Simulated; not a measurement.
**SnI2Cl2: single points with varied inputs**

How do the results and run time of SnI2Cl2 respond when the settings are drawn wide?

Program: an electronic-structure code, Gaussian basis. Level of theory: the settings change from run to run. These are calculated values, not measurements.

**1. The molecule**

The structure was relaxed beforehand with PBE0-D4 in a triple-zeta def2 set. Sn, I take a core potential in def2 sets; no spin-orbit term is included.

SMILES `[Cl][Sn]([Cl])([I])[I]`, 5 atoms, charge 0, spin multiplicity 1.

Atoms are counted from 1 here; the program's logs count them from 0.

Bond lengths: Cl1–Sn2 2.305 Å, Sn2–Cl3 2.305 Å, Sn2–I4 2.646 Å, Sn2–I5 2.646 Å. Angles: Cl1–Sn2–Cl3 106.6°, Cl1–Sn2–I4 109.4°, Cl1–Sn2–I5 109.4°, Cl3–Sn2–I4 109.4°, Cl3–Sn2–I5 109.4°, I4–Sn2–I5 112.5°.

**2. B2PLYP/def2-SVP**

Set apart from the defaults: charge -1, multiplicity 2, density fitting with def2-universal-jkfit, high accuracy, the search for lower states set to light.

Contents of in.yaml:

```yaml
crystal:
  periodic: [false, false, false]
  atoms:
    - {symbol: Cl, position_ang: [-0.446926, -0.467767, 2.228072]}
    - {symbol: Sn, position_ang: [0.028242, -0.037726, 0.014177]}
    - {symbol: Cl, position_ang: [1.863877, -1.321495, -0.528448]}
    - {symbol: I, position_ang: [-2.027162, -0.768652, -1.482507]}
    - {symbol: I, position_ang: [0.631869, 2.522038, -0.272595]}
basis:
  gaussian: {orbitals: def2-SVP, fitting: {mean_field: def2-universal-jkfit}}
total_charge: -1
magnetization: {spin_polarized: true, initial_magnetization: 1}
hamiltonian: {xc: {name: B2PLYP}}
accuracy: high
scf: {lower_state_search: light}
```

On the command line:

```
$ dft run in.yaml --threads 4 --pin off --events-out ev --progress --plain --max-ram 11315MiB
```

Standard output:

```text
Functional definition: B2PLYP
  name "B2PLYP"
  cite "Grimme, J. Chem. Phys. 124, 034108 (2006) doi:10.1063/1.2148954"
  cite "Becke, Phys. Rev. A 38, 3098 (1988) doi:10.1103/PhysRevA.38.3098"
  cite "Lee, Yang & Parr, Phys. Rev. B 37, 785 (1988) doi:10.1103/PhysRevB.37.785"
  parameter a = 0.53
  parameter c = 0.27
  exchange = (1 - a)*b88_x + a*exact_x
  correlation = (1 - c)*lyp_c + c*(mp2_os + mp2_ss)
910 factors; integrals over basis functions are off by at most 2.9e-2 eV
mean field evaluation 1: about -47039.4564 eV, gradient 1.3e1 eV
mean field evaluation 2: about -47039.4575 eV, gradient 1.3e1 eV
mean field evaluation 4: about -47040.5457 eV, gradient 4.6e-1 eV
mean field evaluation 8: about -47040.5500 eV, gradient 2.6e-2 eV
mean field evaluation 16: about -47040.5500 eV, gradient 2.8e-5 eV
mean field -47040.54997351 eV, -1728.7083262964 hartree, gradient 5.6e-8 eV, S^2 0.755774; 0 other end points of the search recorded, 0 dependent functions left out
22 core orbitals not correlated: weight in the atoms' cores, before any rotation towards them, 1.000 or more for the frozen orbitals, at most 0.000 for the correlated occupied ones
reference -47040.54999854 eV, -1728.7083272162 hartree; 32, 31 occupied and 60, 61 virtual orbitals, 910 factors
second order -20.12835702 eV of doubles, -0.00000000 eV of singles
Total energy: -47045.98465493 eV, -1728.9080471551 hartree
```

Wall time 9 s (4 threads of Arm Neoverse V2, shared host); peak memory 0.55 GiB.

⟨S²⟩ 0.756.

**3. BHLYP/def2-SVP**

Options: multiplicity 3.

in.yaml, as its differences from that of step 2:

```diff
@@ -9,7 +9,5 @@
 basis:
-  gaussian: {orbitals: def2-SVP, fitting: {mean_field: def2-universal-jkfit}}
-total_charge: -1
-magnetization: {spin_polarized: true, initial_magnetization: 1}
-hamiltonian: {xc: {name: B2PLYP}}
-accuracy: high
-scf: {lower_state_search: light}
+  gaussian: {orbitals: def2-SVP}
+magnetization: {spin_polarized: true, initial_magnetization: 2}
+hamiltonian: {xc: {name: BHLYP}}
+output: {forces: true}
```

Launched as before.

Standard output, shortened:

```text
Functional definition: BHLYP
  name "BHLYP"
  cite "Becke, J. Chem. Phys. 98, 1372 (1993) doi:10.1063/1.464304"
  cite "Becke, Phys. Rev. A 38, 3098 (1988) doi:10.1103/PhysRevA.38.3098"
  cite "Lee, Yang & Parr, Phys. Rev. B 37, 785 (1988) doi:10.1103/PhysRevB.37.785"
[...]
1326 factors; integrals over basis functions are off by at most 2.4e-4 eV
[...]
mean field -47067.12672820 eV, -1729.6850040170 hartree, gradient 3.9e-6 eV, S^2 2.011957; 3 other end points of the search recorded, 0 dependent functions left out
[...]
reference -47067.12690886 eV, -1729.6850106560 hartree; 54, 52 occupied and 60, 62 virtual orbitals, 1326 factors
Total energy: -47067.12690886 eV, -1729.6850106560 hartree
Atom 0 at    -0.446926    -0.467767     2.228072 Å, force    -0.270777    -0.358700     1.570673 eV/Å
Atom 1 at     0.028242    -0.037726     0.014177 Å, force     0.804431    -1.013360     0.988209 eV/Å
Atom 2 at     1.863877    -1.321495    -0.528448 Å, force     1.301337    -0.939519    -0.304675 eV/Å
Atom 3 at    -2.027162    -0.768652    -1.482507 Å, force    -2.454899    -0.746828    -1.826653 eV/Å
Atom 4 at     0.631869     2.522038    -0.272595 Å, force     0.619908     3.058406    -0.427555 eV/Å
Dipole moment:    -0.323431     0.407433    -0.397321 e Å
```

Run time: 13 s. Hardware: 4 threads of Arm Neoverse V2, shared host; peak memory 0.63 GiB.

Largest force 3.150 eV/Å, dipole 3.14 D, ⟨S²⟩ 2.012.

**4. PBE/x2c-TZVPPall**

This run has charge +1, multiplicity 2, relativity set to none, the search for lower states set to full.

in.yaml, as its differences from that of step 3:

```diff
@@ -9,5 +9,7 @@
 basis:
-  gaussian: {orbitals: def2-SVP}
-magnetization: {spin_polarized: true, initial_magnetization: 2}
-hamiltonian: {xc: {name: BHLYP}}
+  gaussian: {orbitals: x2c-TZVPPall}
+total_charge: 1
+magnetization: {spin_polarized: true, initial_magnetization: 1}
+hamiltonian: {xc: {name: PBE}, pseudopotentials: {relativity: none}}
+scf: {lower_state_search: full}
 output: {forces: true}
```

Launched as before.

Standard output, shortened:

```text
Functional definition: PBE
  name "PBE"
  cite "Perdew, Burke & Ernzerhof, Phys. Rev. Lett. 77, 3865 (1996) doi:10.1103/PhysRevLett.77.3865"
  parent pbe
[...]
2144 factors; their error is unknown
[...]
mean field -554050.13906010 eV, -20360.9670617861 hartree, gradient 3.0e-6 eV, S^2 0.751806; 19 other end points of the search recorded, 0 dependent functions left out
[...]
reference -554050.13909361 eV, -20360.9670630174 hartree; 95, 94 occupied and 169, 170 virtual orbitals, 2144 factors
WARN: the results are in doubt because the basis set is contracted for relativity, which is off
Total energy: -554050.13909361 eV, -20360.9670630174 hartree
Atom 0 at    -0.446926    -0.467767     2.228072 Å, force     1.262285     1.520494    -6.909538 eV/Å
Atom 1 at     0.028242    -0.037726     0.014177 Å, force     1.077015    -1.356741     1.323068 eV/Å
Atom 2 at     1.863877    -1.321495    -0.528448 Å, force    -5.725747     4.102229     1.426365 eV/Å
Atom 3 at    -2.027162    -0.768652    -1.482507 Å, force     5.008553     1.969903     3.588593 eV/Å
Atom 4 at     0.631869     2.522038    -0.272595 Å, force    -1.622107    -6.235885     0.571512 eV/Å
Dipole moment:    -0.188064     0.236909    -0.231029 e Å
In doubt: the basis set is contracted for relativity, which is off
```

It took 1.9 min on 4 threads of Arm Neoverse V2, shared host; peak memory 1.2 GiB.

Largest force 7.187 eV/Å, ⟨S²⟩ 0.752. The log holds a warning on this run.

**5. RPA/def2-SVPD**

in.yaml, as its differences from that of step 4:

```diff
@@ -9,7 +9,4 @@
 basis:
-  gaussian: {orbitals: x2c-TZVPPall}
-total_charge: 1
-magnetization: {spin_polarized: true, initial_magnetization: 1}
-hamiltonian: {xc: {name: PBE}, pseudopotentials: {relativity: none}}
-scf: {lower_state_search: full}
-output: {forces: true}
+  gaussian: {orbitals: def2-SVPD}
+hamiltonian: {xc: {name: HF}}
+correlation: {method: rpa}
```

The command is unchanged.

Standard output:

```text
Functional definition: HF
  name "HF"
  cite "Fock, Z. Phys. 61, 126 (1930) doi:10.1007/BF01340294"
  parent pbe
  exchange = exact_x
  correlation = 0
1800 factors; integrals over basis functions are off by at most 1.3e-4 eV
mean field evaluation 1: about -46952.7795 eV, gradient 2.4e1 eV
mean field evaluation 2: about -46952.9405 eV, gradient 2.5e1 eV
mean field evaluation 4: about -46954.9988 eV, gradient 1.6e0 eV
mean field evaluation 8: about -46955.0273 eV, gradient 1.5e-1 eV
mean field -46955.02743897 eV, -1725.5654311215 hartree, gradient 1.4e-6 eV, S^2 0.000000; 0 other end points of the search recorded, 0 dependent functions left out
22 core orbitals not correlated: weight in the atoms' cores, before any rotation towards them, 1.000 or more for the frozen orbitals, at most 0.000 for the correlated occupied ones
reference -46955.02743897 eV, -1725.5654311215 hartree; 31, 31 occupied and 103, 103 virtual orbitals, 1800 factors
Total energy: -46973.86681478 eV, -1726.2577654125 hartree
```

Run time: 5.5 s. Hardware: 4 threads of Arm Neoverse V2, shared host; peak memory 0.6 GiB.

**6. LC-wPBE/x2c-TZVPPall**

Set apart from the defaults: a point charge of 1.00 e beside it, relativity set to scalar, the search for lower states set to full.

in.yaml, as its differences from that of step 5:

```diff
@@ -9,4 +9,4 @@
 basis:
-  gaussian: {orbitals: def2-SVPD}
-hamiltonian: {xc: {name: HF}}
-correlation: {method: rpa}
+  gaussian: {orbitals: x2c-TZVPPall, point_charges: [{charge: 1.00, position_ang: [6.859, -0.424, -0.962]}]}
+hamiltonian: {xc: {name: LC-wPBE}, pseudopotentials: {relativity: scalar}}
+scf: {lower_state_search: full}
```

Launched as before.

Standard output, shortened:

```text
Functional definition: LC-wPBE
  name "LC-wPBE"
  cite "Vydrov & Scuseria, J. Chem. Phys. 125, 234109 (2006) doi:10.1063/1.2409292"
  cite "Heyd & Scuseria, J. Chem. Phys. 120, 7274 (2004) doi:10.1063/1.1668634"
  cite "Ernzerhof & Perdew, J. Chem. Phys. 109, 3313 (1998) doi:10.1063/1.476928"
  cite "Perdew, Burke & Ernzerhof, Phys. Rev. Lett. 77, 3865 (1996) doi:10.1103/PhysRevLett.77.3865"
  parent pbe
[...]
2144 factors; their error is unknown
415 factors; integrals over basis functions are off by at most 4.0e-5 eV
[...]
mean field -580420.16014339 eV, -21330.0474623546 hartree, gradient 4.3e-5 eV, S^2 0.000000; 0 other end points of the search recorded, 0 dependent functions left out
reference -580420.16014339 eV, -21330.0474623548 hartree; 95, 95 occupied and 169, 169 virtual orbitals, 2144 factors
Total energy: -580420.16014339 eV, -21330.0474623548 hartree
Relativity: scalar
```

It took 8 s on 4 threads of Arm Neoverse V2, shared host; peak memory 0.83 GiB.

**7. B2PLYP/def2-mTZVPP**

in.yaml, as its differences from that of step 6:

```diff
@@ -9,4 +9,4 @@
 basis:
-  gaussian: {orbitals: x2c-TZVPPall, point_charges: [{charge: 1.00, position_ang: [6.859, -0.424, -0.962]}]}
-hamiltonian: {xc: {name: LC-wPBE}, pseudopotentials: {relativity: scalar}}
-scf: {lower_state_search: full}
+  gaussian: {orbitals: def2-mTZVPP}
+hamiltonian: {xc: {name: B2PLYP}}
+output: {forces: true}
```

Same command.

Standard output, shortened:

```text
Functional definition: B2PLYP
  name "B2PLYP"
  cite "Grimme, J. Chem. Phys. 124, 034108 (2006) doi:10.1063/1.2148954"
  cite "Becke, Phys. Rev. A 38, 3098 (1988) doi:10.1103/PhysRevA.38.3098"
  cite "Lee, Yang & Parr, Phys. Rev. B 37, 785 (1988) doi:10.1103/PhysRevB.37.785"
[...]
1580 factors; integrals over basis functions are off by at most 1.9e-4 eV
[...]
mean field -47043.25132515 eV, -1728.8075991381 hartree, gradient 6.9e-6 eV, S^2 0.000000; 0 other end points of the search recorded, 0 dependent functions left out
22 core orbitals not correlated: weight in the atoms' cores, before any rotation towards them, 1.000 or more for the frozen orbitals, at most 0.000 for the correlated occupied ones
reference -47043.25150184 eV, -1728.8076056314 hartree; 31, 31 occupied and 109, 109 virtual orbitals, 1580 factors
second order -25.44665775 eV of doubles, -0.00000000 eV of singles
[...]
Total energy: -47050.12209943 eV, -1729.0600954358 hartree
Atom 0 at    -0.446926    -0.467767     2.228072 Å, force    -0.096694    -0.088273     0.452588 eV/Å
Atom 1 at     0.028242    -0.037726     0.014177 Å, force    -0.045670     0.057532    -0.056104 eV/Å
Atom 2 at     1.863877    -1.321495    -0.528448 Å, force     0.375253    -0.262634    -0.110390 eV/Å
Atom 3 at    -2.027162    -0.768652    -1.482507 Å, force    -0.330939    -0.118760    -0.240646 eV/Å
Atom 4 at     0.631869     2.522038    -0.272595 Å, force     0.098050     0.412136    -0.045448 eV/Å
Dipole moment:    -0.156251     0.196833    -0.191948 e Å
```

Wall time 14 s (4 threads of Arm Neoverse V2, shared host); peak memory 0.63 GiB.

Largest force 0.471 eV/Å, dipole 1.52 D.

**8. PBE/def2-mTZVP**

Options: the search for lower states set to off.

in.yaml, as its differences from that of step 7:

```diff
@@ -9,4 +9,4 @@
 basis:
-  gaussian: {orbitals: def2-mTZVPP}
-hamiltonian: {xc: {name: B2PLYP}}
-output: {forces: true}
+  gaussian: {orbitals: def2-mTZVP}
+hamiltonian: {xc: {name: PBE}}
+scf: {lower_state_search: off}
```

The command is unchanged.

Standard output, shortened:

```text
Functional definition: PBE
  name "PBE"
  cite "Perdew, Burke & Ernzerhof, Phys. Rev. Lett. 77, 3865 (1996) doi:10.1103/PhysRevLett.77.3865"
  parent pbe
[...]
1461 factors; their error is unknown
[...]
mean field -47068.32877983 eV, -1729.7291785995 hartree, gradient 1.6e-6 eV, S^2 0.000000; 0 other end points of the search recorded, 0 dependent functions left out
reference -47068.32882148 eV, -1729.7291801303 hartree; 53, 53 occupied and 99, 99 virtual orbitals, 1461 factors
Total energy: -47068.32882148 eV, -1729.7291801303 hartree
Checks for a lower state left out: stability, starts, cluster_reference, orbital_swaps, neighbouring_geometries, increment
```

Wall time 1.2 s (4 threads of Arm Neoverse V2, shared host).

**9. LC-wPBE/def2-mTZVPP**

Set apart from the defaults: high accuracy.

in.yaml, as its differences from that of step 8:

```diff
@@ -9,4 +9,5 @@
 basis:
-  gaussian: {orbitals: def2-mTZVP}
-hamiltonian: {xc: {name: PBE}}
-scf: {lower_state_search: off}
+  gaussian: {orbitals: def2-mTZVPP}
+hamiltonian: {xc: {name: LC-wPBE}}
+accuracy: high
+output: {forces: true}
```

The command is unchanged.

Standard output, shortened:

```text
Functional definition: LC-wPBE
  name "LC-wPBE"
  cite "Vydrov & Scuseria, J. Chem. Phys. 125, 234109 (2006) doi:10.1063/1.2409292"
  cite "Heyd & Scuseria, J. Chem. Phys. 120, 7274 (2004) doi:10.1063/1.1668634"
  cite "Ernzerhof & Perdew, J. Chem. Phys. 109, 3313 (1998) doi:10.1063/1.476928"
  cite "Perdew, Burke & Ernzerhof, Phys. Rev. Lett. 77, 3865 (1996) doi:10.1103/PhysRevLett.77.3865"
  parent pbe
[...]
2992 factors; integrals over basis functions are off by at most 2.9e-8 eV
834 factors; integrals over basis functions are off by at most 1.3e-9 eV
[...]
mean field -47075.07314850 eV, -1729.9770295769 hartree, gradient 1.6e-8 eV, S^2 0.000000; 0 other end points of the search recorded, 0 dependent functions left out
[...]
reference -47075.07314850 eV, -1729.9770295769 hartree; 53, 53 occupied and 109, 109 virtual orbitals, 2992 factors
Total energy: -47075.07314850 eV, -1729.9770295769 hartree
Atom 0 at    -0.446926    -0.467767     2.228072 Å, force     0.035381     0.038087    -0.181345 eV/Å
Atom 1 at     0.028242    -0.037726     0.014177 Å, force     0.004659    -0.005869     0.005723 eV/Å
Atom 2 at     1.863877    -1.321495    -0.528448 Å, force    -0.150309     0.106690     0.040161 eV/Å
Atom 3 at    -2.027162    -0.768652    -1.482507 Å, force     0.161129     0.061719     0.115960 eV/Å
Atom 4 at     0.631869     2.522038    -0.272595 Å, force    -0.050860    -0.200628     0.019501 eV/Å
Dipole moment:    -0.161983     0.204053    -0.198989 e Å
```

Run time: 12 s. Hardware: 4 threads of Arm Neoverse V2, shared host; peak memory 0.91 GiB.

Largest force 0.208 eV/Å, dipole 1.57 D.

**10. PBE-QIDH/x2c-TZVPPall**

Options: a point charge of 0.50 e beside it.

in.yaml, as its differences from that of step 9:

```diff
@@ -9,5 +9,4 @@
 basis:
-  gaussian: {orbitals: def2-mTZVPP}
-hamiltonian: {xc: {name: LC-wPBE}}
-accuracy: high
+  gaussian: {orbitals: x2c-TZVPPall, point_charges: [{charge: 0.50, position_ang: [6.212, -0.649, -0.649]}]}
+hamiltonian: {xc: {name: PBE-QIDH}}
 output: {forces: true}
```

Launched as before.

Standard output, shortened:

```text
Functional definition: PBE-QIDH
  name "PBE-QIDH"
  cite "Brémond, Sancho-García, Pérez-Jiménez & Adamo, J. Chem. Phys. 141, 031101 (2014) doi:10.1063/1.4890314"
  cite "Perdew, Burke & Ernzerhof, Phys. Rev. Lett. 77, 3865 (1996) doi:10.1103/PhysRevLett.77.3865"
[...]
2291 factors; integrals over basis functions are off by at most 9.7e-4 eV
[...]
mean field -580357.07048922 eV, -21327.7289603276 hartree, gradient 3.4e-6 eV, S^2 0.000000; 0 other end points of the search recorded, 0 dependent functions left out
64 core orbitals not correlated: weight in the atoms' cores, before any rotation towards them, 1.000 or more for the frozen orbitals, at most 0.000 for the correlated occupied ones
reference -580357.07049964 eV, -21327.7289607107 hartree; 31, 31 occupied and 169, 169 virtual orbitals, 2291 factors
second order -51.37380490 eV of doubles, -0.00000000 eV of singles
[...]
Total energy: -580374.19510128 eV, -21328.3582782132 hartree
Relativity: scalar
Atom 0 at    -0.446926    -0.467767     2.228072 Å, force     0.118266     0.051386    -0.324821 eV/Å
Atom 1 at     0.028242    -0.037726     0.014177 Å, force    -0.343899     0.084698     0.102254 eV/Å
Atom 2 at     1.863877    -1.321495    -0.528448 Å, force     0.000251     0.046068     0.021285 eV/Å
Atom 3 at    -2.027162    -0.768652    -1.482507 Å, force     0.278861     0.080309     0.173644 eV/Å
Atom 4 at     0.631869     2.522038    -0.272595 Å, force    -0.021517    -0.257587     0.024321 eV/Å
Dipole moment:    -0.359129     0.221649    -0.170571 e Å
```

Run time: 55 s. Hardware: 4 threads of Arm Neoverse V2, shared host; peak memory 1.6 GiB.

Largest force 0.369 eV/Å, dipole 2.19 D.

**11. All runs side by side**

```
                level  charge  multiplicity               geometry  functions  energy (eV)     time
      B2PLYP/def2-SVP      -1             2                relaxed        114   -47045.985      9 s
       BHLYP/def2-SVP       0             3                relaxed        114   -47067.127     13 s
     PBE/x2c-TZVPPall       1             2                relaxed        264  -554050.139  1.9 min
        RPA/def2-SVPD       0             1                relaxed        156   -46973.867    5.5 s
 LC-wPBE/x2c-TZVPPall       0             1  relaxed, point charge        264  -580420.160      8 s
   B2PLYP/def2-mTZVPP       0             1                relaxed        162   -47050.122     14 s
       PBE/def2-mTZVP       0             1                relaxed        152   -47068.329    1.2 s
  LC-wPBE/def2-mTZVPP       0             1                relaxed        162   -47075.073     12 s
PBE-QIDH/x2c-TZVPPall       0             1  relaxed, point charge        264  -580374.195     55 s
```

**12. Outcome**

| quantity | value |
| --- | --- |
| runs | 9 |
| quickest | PBE/def2-mTZVP, 1.2 s |
| slowest | PBE/x2c-TZVPPall, 1.9 min |
| spread of total energies, same state and geometry | 101.2 eV |
| dipole, same state and geometry | 1.52 to 1.57 D |

**Reading.** PBE/x2c-TZVPPall took 95 times as long as PBE/def2-mTZVP. The jobs differ in tasks and options as well as level. At the PBE0-D4/def2-TZVP geometry and in the same state, the sound runs without point charges leave forces up to 0.47 eV/Å (B2PLYP/def2-mTZVPP).
